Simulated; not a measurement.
# KI: a jump into a vacancy on the K sites, part 3 of 4

The task, for KI: estimate the barrier for vacancy migration on the K sites.

DFT PBE, scalar-relativistic, plane waves, PAW. The steps go on from the part before.

### 6 Relaxing the state after the jump

Input file input.yaml:

```yaml
crystal:
  lattice:
    - [-4.9712907652, -8.6067272299, 0.0]
    - [-4.9712907652, 8.6067272299, 0.0]
    - [4.9712907652, 0.0, -8.6793134975]
  atoms:
    - { symbol: K, position: [0.5, 0.0, 0.5] }
    - { symbol: K, position: [0.0, 0.5, 0.5] }
    - { symbol: K, position: [0.5, 0.5, 0.5] }
    - { symbol: K, position: [1.0, 1.0, 0.5] }
    - { symbol: K, position: [0.25, 0.75, 0.0] }
    - { symbol: K, position: [0.75, 0.25, 0.0] }
    - { symbol: K, position: [0.25, 0.25, 0.0] }
    - { symbol: I, position: [0.2916098824, 0.9583901176, 0.75] }
    - { symbol: I, position: [0.7916098824, 0.9583901176, 0.75] }
    - { symbol: I, position: [0.2916098824, 0.4583901176, 0.75] }
    - { symbol: I, position: [0.7916098824, 0.4583901176, 0.75] }
    - { symbol: I, position: [0.7083901176, 0.0416098824, 0.25] }
    - { symbol: I, position: [0.2083901176, 0.0416098824, 0.25] }
    - { symbol: I, position: [0.7083901176, 0.5416098824, 0.25] }
    - { symbol: I, position: [0.2083901176, 0.5416098824, 0.25] }
total_charge: -1
basis:
  ecutwfc: 420
kpoints:
  mp_grid: { grid: [4, 4, 4] }
hamiltonian:
  xc: pbe
scf:
  occupations: { method: gaussian, width: 0.05 }
output:
  forces: true
  stress: true
  eigenvalues: true
  write_density: true
  write_potential: true
  elf: true
  volumetric_format: npy
relax:
  adjacent_minimum: "off"
  f_tol: 0.02
  max_steps: 50
```

On the command line:

```
dft run input.yaml --threads 4 --pin off --max-ram 9216MiB --backend cpu --events-out ev --progress --plain --runs-dir out
```

The program printed:

```text
Warning: output.stress: scf.convergence.dr2_threshold = 1e-7 eV (the SCF's general default) is looser than the 1.5e-9 eV advised for a printed stress (1e-10 eV for each atom of the cell: 15). What an SCF threshold leaves in a stress goes as its square root, and in the free energy as the threshold itself, and one threshold admits the most on a small cell: of the crystals measured, under no hybrid functional and no lock of the moments, on runs that ended without the residual-converged pass, on stresses that held no estimate of that error, the worst erred by over 100 MPa in a component at 1e-7 eV an atom and by under 5 at 1e-10. Every solve of this run answers to scf.convergence.dr2_threshold, and the tensor of one is reported: a single SCF on the reported geometry and on this run's grids (its basis.xc_grid and basis.ecutrho_ratio typed), with scf.convergence.dr2_threshold at 1.5e-9 eV or tighter, prints it and tightens no other solve. Else set scf.convergence.dr2_threshold to 1.5e-9 eV or tighter. The threshold is an SCF's pass mark: one that does not reach it within its budget of iterations ends unconverged, or closes short of it on a stop that the run arms, and scf.convergence.dr2_threshold's page says what that costs each kind of run
Warning: RAYON_NUM_THREADS=4 ignored (pool sized by the plan → 4); use --threads N
Engine: dft, x86_64-unknown-linux-gnu
Pseudopotentials: kind: paw
Pseudopotential: K, paw, valence charge 9, recommended cutoff 420 eV (normal), K.paw
Pseudopotential: I, paw, valence charge 17, recommended cutoff 420 eV (normal), I.paw
Functional definition: PBE
  parameter kappa = 0.804
  parameter beta = 0.06672455060314922
  exchange = pbe_x(kappa = kappa, mu = beta*pi^2/3)
  correlation = pbe_c(beta = beta)
Crystal: 15 atoms, lattice volume = 742.716 Å³
Basis set: ecut = 420 eV, 14557 PW (Γ), exchange–correlation on 144×144×144 points (8 copies of the dense FFT grid, shifted against one another)
Bands: 120, of which v1, the nominal top of the filled ones, is band 100 counted from 1 (99 counted from 0)
Symmetry: 4 space group operations
Space group: C2/m (ITA 12), of the structure as read, at distance tolerance 9.1e-5 Å
k-points: 24 of 64
Non-local potential: K, projectors of the file, l = 0: 3, l = 1: 2, l = 2: 2
Non-local potential: I, projectors of the file, l = 0: 2, l = 1: 2, l = 2: 2, l = 3: 2
PAW form: soft (Blöchl's): semilocal exchange-correlation on the pseudo side does not see the compensation charge
PAW one-centre angular grid: K, 110 points (default); XC on 64 Gauss nodes
PAW one-centre angular grid: I, 590 points (default); XC on 64 Gauss nodes
Initial density: superposition of atomic densities (neutral atoms scaled as one to the charged cell's electrons: chi_scale 0, normalization atom), corrected by the library's trained network
Initial wavefunctions: pseudopotential atomic-orbital guess
Functional: x = pbe(κ = 0.804, μ = 0.2195149727645171), c = pbe(β = 0.06672455060314922)
SCF iter   1: F=—  HF=-70886.258837 eV  |F-HF|=—  |Δ(HF+E_count)|=         —  Δρ=8.33e-3  dr2=7.01e-1  ethr=1.77e-3  ⟨swp⟩=11.8  Hψ=15018  notcnv=0  defer=28
preconditioner: auto → Resta (q_TF=auto, 2.192 Å⁻¹)  ε∞=2.2  [insulator: Δε(μ)=3.567 eV  Ē_g=12.671 eV  σ=0.050 eV  W_gap=1.00  n_scr=126 (ndim 8)  ℏωp=14.0 eV  f_vac=0.202  D(μ)=0.00/eV (n_scr^D=0)  ε∞_Penn≈2.2]
SCF iter   2: F=—  HF=-70885.955027 eV  |F-HF|=—  |Δ(HF+E_count)|=   3.04e-1  Δρ=2.83e-3  dr2=7.98e-2  ethr=3.50e-4  ⟨swp⟩=3.0  Hψ=5608  notcnv=0  defer=322
SCF iter   3: F=—  HF=-70885.917940 eV  |F-HF|=—  |Δ(HF+E_count)|=   3.71e-2  Δρ=4.53e-4  dr2=2.73e-3  ethr=3.99e-5  ⟨swp⟩=2.9  Hψ=4914  notcnv=0  defer=322
SCF iter   4: F=—  HF=-70885.917844 eV  |F-HF|=—  |Δ(HF+E_count)|=   9.64e-5  Δρ=9.85e-5  dr2=1.49e-4  ethr=1.37e-6  ⟨swp⟩=2.7  Hψ=5024  notcnv=0  defer=322
SCF iter   5: F=—  HF=-70885.917872 eV  |F-HF|=—  |Δ(HF+E_count)|=   2.85e-5  Δρ=4.75e-5  dr2=2.67e-5  ethr=7.46e-8  ⟨swp⟩=2.0  Hψ=4821  notcnv=0  defer=322
SCF iter   6: F=-70885.917872 eV  HF=-70885.917870 eV  |F-HF|=1.57e-6  |Δ(HF+E_count)|=   2.08e-6  Δρ=1.29e-5  dr2=2.27e-6  ethr=5.00e-9  ⟨swp⟩=22.9  Hψ=31761  notcnv=0
SCF 1 converged in 6 iterations: F = -70885.917872 eV  dr2 = 2.27e-6
relax step   1: F+E_penalty+E_count = -70885.91787180 eV  Δ(F+E_penalty+E_count) = +0.000e0 eV  max|allowed force component| = 1.467e-1 eV/Å  Δτ_max = 0.0000 Å  (6 SCF iters, dr2 threshold 1.00e-5 eV, accepted)
[... 11 lines left out ...]
relax step   2: F+E_penalty+E_count = -70885.98743247 eV  Δ(F+E_penalty+E_count) = -6.956e-2 eV  max|allowed force component| = 1.143e-1 eV/Å  Δτ_max = 0.0919 Å  (6 SCF iters, dr2 threshold 1.35e-6 eV, accepted)
[... 8 lines left out ...]
relax step   3: F+E_penalty+E_count = -70886.01746283 eV  Δ(F+E_penalty+E_count) = -3.003e-2 eV  max|allowed force component| = 2.335e-2 eV/Å  Δτ_max = 0.1482 Å  (6 SCF iters, dr2 threshold 8.17e-7 eV, accepted)
[... 8 lines left out ...]
relax step   4: F+E_penalty+E_count = -70886.01878390 eV  Δ(F+E_penalty+E_count) = -1.321e-3 eV  max|allowed force component| = 7.443e-3 eV/Å  Δτ_max = 0.0416 Å  (6 SCF iters, accepted)
WARN: The input density's exchange-correlation potential varies sharply where the density is thin. Do not read a vacuum level from v_tot or v_xc, or from such a field of the output density. On a cell that repeats whose density bears no net charge and no dipole along the vacuum's axis use v_es (v_loc + v_h of the components); under efield.dipole_correction with no amplitude use v_es + v_field, which holds any external_charges[].barrier, or the levels of the report's work_function block, which leave it out; under a non-zero efield.amplitude the vacuum is tilted and has no level; on a cell that repeats and bears such a dipole with no correction it is tilted too, and efield.dipole_correction with no amplitude gives each side of its ramp a level where efield: is served; in a cell that repeats whose density bears a net charge (total_charge, or a fill off its count) it is curved and has none; of a slab under crystal.periodic whose density bears no net charge use v_es, which has a level on each side, short of where the two are joined; of another it falls or rises all the way out and has none; of a slab beside external_charges read slab_vacuum_level instead, which it has where they leave it neutral. The grid or the basis barely resolves most such structure, and the values can differ between equally converged runs; as a rule a tighter scf.convergence.dr2_threshold does not remove it. Where the density itself ripples (under the LDA too) a higher basis.ecutwfc lessens it. The files hold the spikes' plane waves up to the density's cutoff. Files: v_tot and the like, and their columns of v_z.tsv (output.write_potential); v_xc and the like, and their columns of v_comp_z.tsv (output.write_potential_components); where files of the output density stand in their place, no point of their own thin density is over the threshold below, and this is of outcome.potential() and, of a run that writes arrays (npy), the arrays of these names. Measured: with its Gaussian average of σ = 0.25 Å subtracted twice, the exchange-correlation potential is over 0.1 eV at 1 of the grid points where the equally averaged density (valence and model cores) is under 1e-3 e/Å³, and 2.31 eV at the most among them, at an averaged density of 9.9e-4 e/Å³. See output.write_potential in the manual, Limitations
SCF converged after 6 iterations
Free energy (F): -70886.018784 eV
Harris-Foulkes:  -70886.018784 eV  (|F-HF|=2.50e-8)
Internal energy: -70886.018784 eV  (E = F + TS)
E sigma→0 (E₀):  -70886.018784 eV
Fermi energy:    3.476956 eV
--- Per-component energies (eV) ---
  E_band       = -4228.625962
  E_kinetic    = 3293.571584
  E_local      = -23465.650581  (includes V_loc(G=0)·N_el)
  E_nonlocal   = -631.520654
  E_hartree    = 11156.922502
  E_xc         = -1977.139454
  E_vxc        = -2191.089014  (∫ρ·V_xc dr)
  E_paw        = -44010.548930  (= ΣΔE_a)
  E_vpaw       = -3547.779929  (= ΣTr[D̂ρ^β])
  E_aug_tail   = -0.000087  (compensation charges beyond the density's cutoff)
  E_ewald      = -15251.653163
  E_smearing   = -0.000000  (= −TS)
  E_closure    = 0.000000  (closes the sum)
  E_deformation_potential = -8.672834  (in the stress; not in F)
  Σ components = -70886.018784   (vs F -70886.018784, Δ=0.00e0)
--- Forces (eV/Å), atoms counted from 1 ---
  atom   1  K     -0.00606485     0.00000000     0.00000000
  atom   2  K      0.00606485     0.00000000     0.00000000
  atom   3  K      0.00000000    -0.00744297    -0.00016492
  atom   4  K      0.00000000     0.00744297     0.00016492
  atom   5  K      0.00000000    -0.00000000     0.00000000
  atom   6  K      0.00000000     0.00000000     0.00000000
  atom   7  K      0.00000000     0.00000000     0.00000000
  atom   8  I      0.00000000    -0.00189290    -0.00004706
  atom   9  I      0.00039932     0.00186677    -0.00002444
  atom  10  I     -0.00039932     0.00186677    -0.00002444
  atom  11  I      0.00000000     0.00012358    -0.00301168
  atom  12  I      0.00000000    -0.00012358     0.00301168
  atom  13  I      0.00039932    -0.00186677     0.00002444
  atom  14  I     -0.00039932    -0.00186677     0.00002444
  atom  15  I      0.00000000     0.00189290     0.00004706
  max |Σ_I F_I| component: 5.42e-20 eV/Å
--- Stress (GPa, compression-positive) ---
       -0.251580       0.000000       0.000000
        0.000000      -0.264687       0.072078
        0.000000       0.072078      -0.471117
  P = ⅓ Tr σ = -0.3291 GPa (-3.291 kbar)
--- Band table (eV; the first three rows and the last of 24) ---
  k-point 0: bands = ["-41.4409", "-41.4409", "-41.4409", "-41.4409", "-41.4391", "-41.4391", "-41.4320", "-41.4320", "-41.4318", "-41.4318", "-41.1950", "-41.1950", "-41.1937", "-41.1937", "-41.1780", "-41.1780", "-41.1763", "-41.1763", "-41.1710", "-41.1710", "-41.1597", "-41.1597", "-41.1597", "-41.1597", "-41.1587", "-41.1587", "-41.1587", "-41.1587", "-41.1436", "-41.1436", "-41.1436", "-41.1436", "-41.1398", "-41.1398", "-41.1398", "-41.1398", "-41.1353", "-41.1353", "-41.1353", "-41.1353", "-27.3801", "-27.3794", "-27.3373", "-27.2389", "-27.2380", "-27.2362", "-27.2358", "-10.9422", "-10.9162", "-10.8936", "-10.8848", "-10.8824", "-10.8588", "-10.8483", "-10.8345", "-10.8320", "-10.7966", "-10.7916", "-10.7838", "-10.7520", "-10.7503", "-10.7358", "-10.7317", "-10.7313", "-10.7276", "-10.7210", "-10.7197", "-10.7161", "-9.0665", "-8.9753", "-8.8262", "-8.7512", "-8.7275", "-8.7136", "-8.6846", "-8.6742", "0.1844", "0.2798", "0.3439", "0.3482", "0.3916", "0.6027", "0.6578", "0.8509", "0.9237", "1.0606", "1.0638", "1.0736", "1.1273", "1.1468", "1.1622", "1.1811", "1.2069", "1.2224", "1.2394", "1.3882", "1.4409", "1.4795", "1.5819", "1.6102", "5.3437", "6.6834", "6.9749", "7.0174", "7.0264", "7.0948", "7.1545", "7.1730", "7.2007", "7.2254", "7.3689", "7.4019", "7.4781", "7.8274", "8.2790", "8.3199", "8.4696", "8.5895", "8.6016", "8.9825"]
[... 3 lines left out ...]
--- Relaxed structure (4 steps of the walk, 4 accepted, 0 SCFs on fresh bases) ---
  F+E_penalty+E_count = -70886.01878390 eV   max|allowed force component| = 7.443e-3 eV/Å
  atoms:
    - { symbol: K, position: [0.5065527311923407, 0.006552731192340677, 0.5] }
    - { symbol: K, position: [-0.006552731192340677, 0.4934472688076593, 0.5] }
    - { symbol: K, position: [0.5166775579035142, 0.5142128068608179, 0.5308903647643322] }
    - { symbol: K, position: [0.9833224420964858, 0.9857871931391821, 0.4691096352356679] }
    - { symbol: K, position: [0.25000000000000006, 0.75, -6.454094815358334e-21] }
    - { symbol: K, position: [0.75, 0.25000000000000006, -6.454094815358334e-21] }
    - { symbol: K, position: [0.25, 0.25, -6.454094815358334e-21] }
    - { symbol: I, position: [0.2886293875658707, 0.9563691463496784, 0.7449985339155493] }
    - { symbol: I, position: [0.7978261355118943, 0.970088424605575, 0.7388887181443818] }
    - { symbol: I, position: [0.26880029353880663, 0.44106258263248727, 0.7388887181443818] }
    - { symbol: I, position: [0.7992306546271064, 0.4541283552453579, 0.7533590098724644] }
    - { symbol: I, position: [0.7007693453728935, 0.045871644754642046, 0.24664099012753546] }
    - { symbol: I, position: [0.23119970646119345, 0.05893741736751276, 0.2611112818556183] }
    - { symbol: I, position: [0.7021738644881056, 0.5299115753944248, 0.2611112818556183] }
    - { symbol: I, position: [0.21137061243412933, 0.5436308536503214, 0.25500146608445073] }
```

Run time: 1.9 min. Hardware: 4 threads of Intel Xeon Platinum 8488C (Sapphire Rapids), shared host; peak memory 2.9 GiB.

The steps of the relaxation:

| step | energy from step 1 (eV/cell) | largest force component (eV/Å) |
| --- | --- | --- |
| 1 | 0.0000 | 0.1467 |
| 2 | -0.0696 | 0.1143 |
| 3 | -0.0996 | 0.0233 |
| 4 | -0.1009 | 0.0074 |

Step 1 is the start.

Axes a, b and c in the maps are those of this run's conventional cell (a, b, c = 17.213, 9.943, 12.223 Å).

Density in a lattice plane of the grid's cell (edges 17.21 and 12.22 Å, at 0.000 of the third edge), which holds K and I.

Values in e/Å³, 8 rows by 12 columns:
```
0.00 0.01 0.20 0.06 0.36 0.10 0.00 0.01 0.20 0.06 0.36 0.10
0.01 0.02 0.03 2.84 1.61 0.02 0.01 0.02 0.03 2.85 1.61 0.02
0.04 0.20 0.21 0.57 0.03 0.01 0.04 0.20 0.21 0.56 0.03 0.01
4.14 0.05 0.03 0.02 0.03 0.05 4.14 0.05 0.03 0.02 0.03 0.05
0.04 0.01 0.03 0.57 0.21 0.20 0.04 0.01 0.03 0.56 0.21 0.20
0.01 0.02 1.61 2.84 0.03 0.02 0.01 0.02 1.61 2.85 0.03 0.02
0.00 0.10 0.36 0.06 0.20 0.01 0.00 0.10 0.36 0.06 0.20 0.01
0.01 0.02 0.05 4.16 0.05 0.02 0.01 0.02 0.05 4.16 0.05 0.02
```
Columns run along the first of these edges and rows up along the second, over one cell in 12 and 8 even steps from the bottom left corner. Atoms in the plane (fractional): K at (0.50, 0.50), K at (0.00, 0.50), K at (0.25, 0.00), K at (0.75, 0.00), I at (0.78, 0.74), I at (0.28, 0.74), I at (0.22, 0.26), I at (0.72, 0.26).

ELF in the same plane.

Ten even steps from '0' (0.00) to '9' (0.88):
```
000079905872000079905872
000031287882000031287882
000006835850000006835850
000058338600000058338600
012087785000012087785000
996188710001996188710001
590131013109590131013109
910001788169910001788169
000058778021000058778021
000683385000000683385000
005853860000005853860000
028878213000028878213000
027850997000027850997000
002019691020002019691020
```
Columns run along the first of these edges and rows up along the second, over one cell in 24 and 14 even steps from the bottom left corner. Atoms in the plane (fractional): K at (0.50, 0.50), K at (0.00, 0.50), K at (0.25, 0.00), K at (0.75, 0.00), I at (0.78, 0.74), I at (0.28, 0.74), I at (0.22, 0.26), I at (0.72, 0.26).

Both are smooth fields of the valence electrons: close to the nuclei they are not physical.

Maxima of ELF outside the ion cores: 0.81 beside I, off the lines to its neighbours, 1.4 Å from I.

### 7 Half-way on the straight line, unrelaxed

Input file input.yaml:

```yaml
crystal:
  lattice:
    - [-4.9712907652, -8.6067272299, 0.0]
    - [-4.9712907652, 8.6067272299, 0.0]
    - [4.9712907652, 0.0, -8.6793134975]
  atoms:
    - { symbol: K, position: [0.5032763656, 0.0032763656, 0.5] }
    - { symbol: K, position: [-0.0032763656, 0.4967236344, 0.5] }
    - { symbol: K, position: [0.508338779, 0.5071064034, 0.5154451824] }
    - { symbol: K, position: [0.8741550359, 0.8766802143, 0.2508352502] }
    - { symbol: K, position: [0.2529579711, 0.7529579711, 0.0] }
    - { symbol: K, position: [0.7470420289, 0.2470420289, 0.0] }
    - { symbol: K, position: [0.2425061851, 0.2412133823, -0.0162804326] }
    - { symbol: I, position: [0.2922790645, 0.9535286697, 0.7458077342] }
    - { symbol: I, position: [0.7890091677, 0.961287353, 0.7498785569] }
    - { symbol: I, position: [0.2885912039, 0.4608693891, 0.7498785569] }
    - { symbol: I, position: [0.796378015, 0.4573860103, 0.7537640253] }
    - { symbol: I, position: [0.702420302, 0.0475917258, 0.2500120278] }
    - { symbol: I, position: [0.2255037533, 0.053225568, 0.2501214431] }
    - { symbol: I, position: [0.6968958751, 0.5246176899, 0.2501214431] }
    - { symbol: I, position: [0.2089226185, 0.5414935941, 0.2504162126] }
total_charge: -1
basis:
  ecutwfc: 420
kpoints:
  mp_grid: { grid: [4, 4, 4] }
hamiltonian:
  xc: pbe
scf:
  occupations: { method: gaussian, width: 0.05 }
output:
  forces: true
  stress: true
  eigenvalues: true
  write_density: true
  write_potential: true
  elf: true
  volumetric_format: npy
```

On the command line:

```
dft run input.yaml --threads 4 --pin off --max-ram 9216MiB --backend cpu --events-out ev --progress --plain --runs-dir out
```

The program printed, shortened:

```text
Warning: RAYON_NUM_THREADS=4 ignored (pool sized by the plan → 4); use --threads N
[...]
Pseudopotentials: kind: paw
Pseudopotential: K, paw, valence charge 9, recommended cutoff 420 eV (normal), K.paw
Pseudopotential: I, paw, valence charge 17, recommended cutoff 420 eV (normal), I.paw
Functional definition: PBE
[...]
Crystal: 15 atoms, lattice volume = 742.716 Å³
[...]
  atom   5  K      0.01139759    -0.03245127     0.12795763
  atom   6  K     -0.01139759    -0.03245127     0.12795763
  atom   7  K      0.00000000     0.03677109     0.14334061
  atom   8  I      0.00000000    -0.02118176    -0.02543467
[...]
--- Stress (GPa, compression-positive) ---
        0.603999       0.000000       0.000000
        0.000000       0.769196       0.000589
        0.000000       0.000589      -0.533355
  P = ⅓ Tr σ = 0.2799 GPa (2.799 kbar)
--- Band table (eV; the first three rows and the last of 24) ---
[...]
```

Run time: 53 s. Hardware: 4 threads of Intel Xeon Platinum 8488C (Sapphire Rapids), shared host; peak memory 2.9 GiB.

Axes a, b and c in the maps are those of this run's conventional cell (a, b, c = 17.213, 9.943, 12.223 Å).

Density in a lattice plane of the grid's cell (edges 17.21 and 9.94 Å, at 0.250 of the third edge), which holds K and I.

Ten even steps from '0' (0.01 e/Å³) to '9' (17.47 e/Å³):
```
000000000000000001000000
000000000000000000000000
000200000019100000000029
000000000000000000000000
000000000000000001000000
000009100000000009100000
000001000000000000000000
000000000000000000000000
100000000029000200000019
000000000000000000000000
000001000000000000000000
000009100000000009100000
```
Columns run along the first of these edges and rows up along the second, over one cell in 24 and 12 even steps from the bottom left corner. Atoms in the plane (fractional): K at (0.12, 0.75), K at (0.62, 0.25), I at (0.45, 0.25), I at (0.95, 0.75), I at (0.21, 0.01), I at (0.71, 0.51), I at (0.21, 0.49), I at (0.71, 0.99), I at (0.46, 0.75), I at (0.96, 0.25).

ELF in the same plane.

Values, 6 rows by 12 columns:
```
0.74 0.52 0.28 0.47 0.06 0.72 0.71 0.05 0.64 0.64 0.06 0.69
0.74 0.52 0.28 0.47 0.06 0.72 0.71 0.05 0.64 0.64 0.06 0.69
0.01 0.17 0.58 0.51 0.20 0.02 0.01 0.17 0.58 0.51 0.20 0.02
0.71 0.05 0.64 0.64 0.06 0.69 0.74 0.52 0.28 0.47 0.06 0.72
0.71 0.05 0.64 0.64 0.06 0.69 0.74 0.52 0.28 0.47 0.06 0.72
0.01 0.17 0.58 0.51 0.20 0.02 0.01 0.17 0.58 0.51 0.20 0.02
```
Columns run along the first of these edges and rows up along the second, over one cell in 12 and 6 even steps from the bottom left corner. Atoms in the plane (fractional): K at (0.12, 0.75), K at (0.62, 0.25), I at (0.45, 0.25), I at (0.95, 0.75), I at (0.21, 0.01), I at (0.71, 0.51), I at (0.21, 0.49), I at (0.71, 0.99), I at (0.46, 0.75), I at (0.96, 0.25).

Both are smooth fields of the valence electrons: close to the nuclei they are not physical.

Maxima of ELF outside the ion cores: 0.81 beside I, off the lines to its neighbours, 1.4 Å from I.

(Continued in part 4 of 4.)
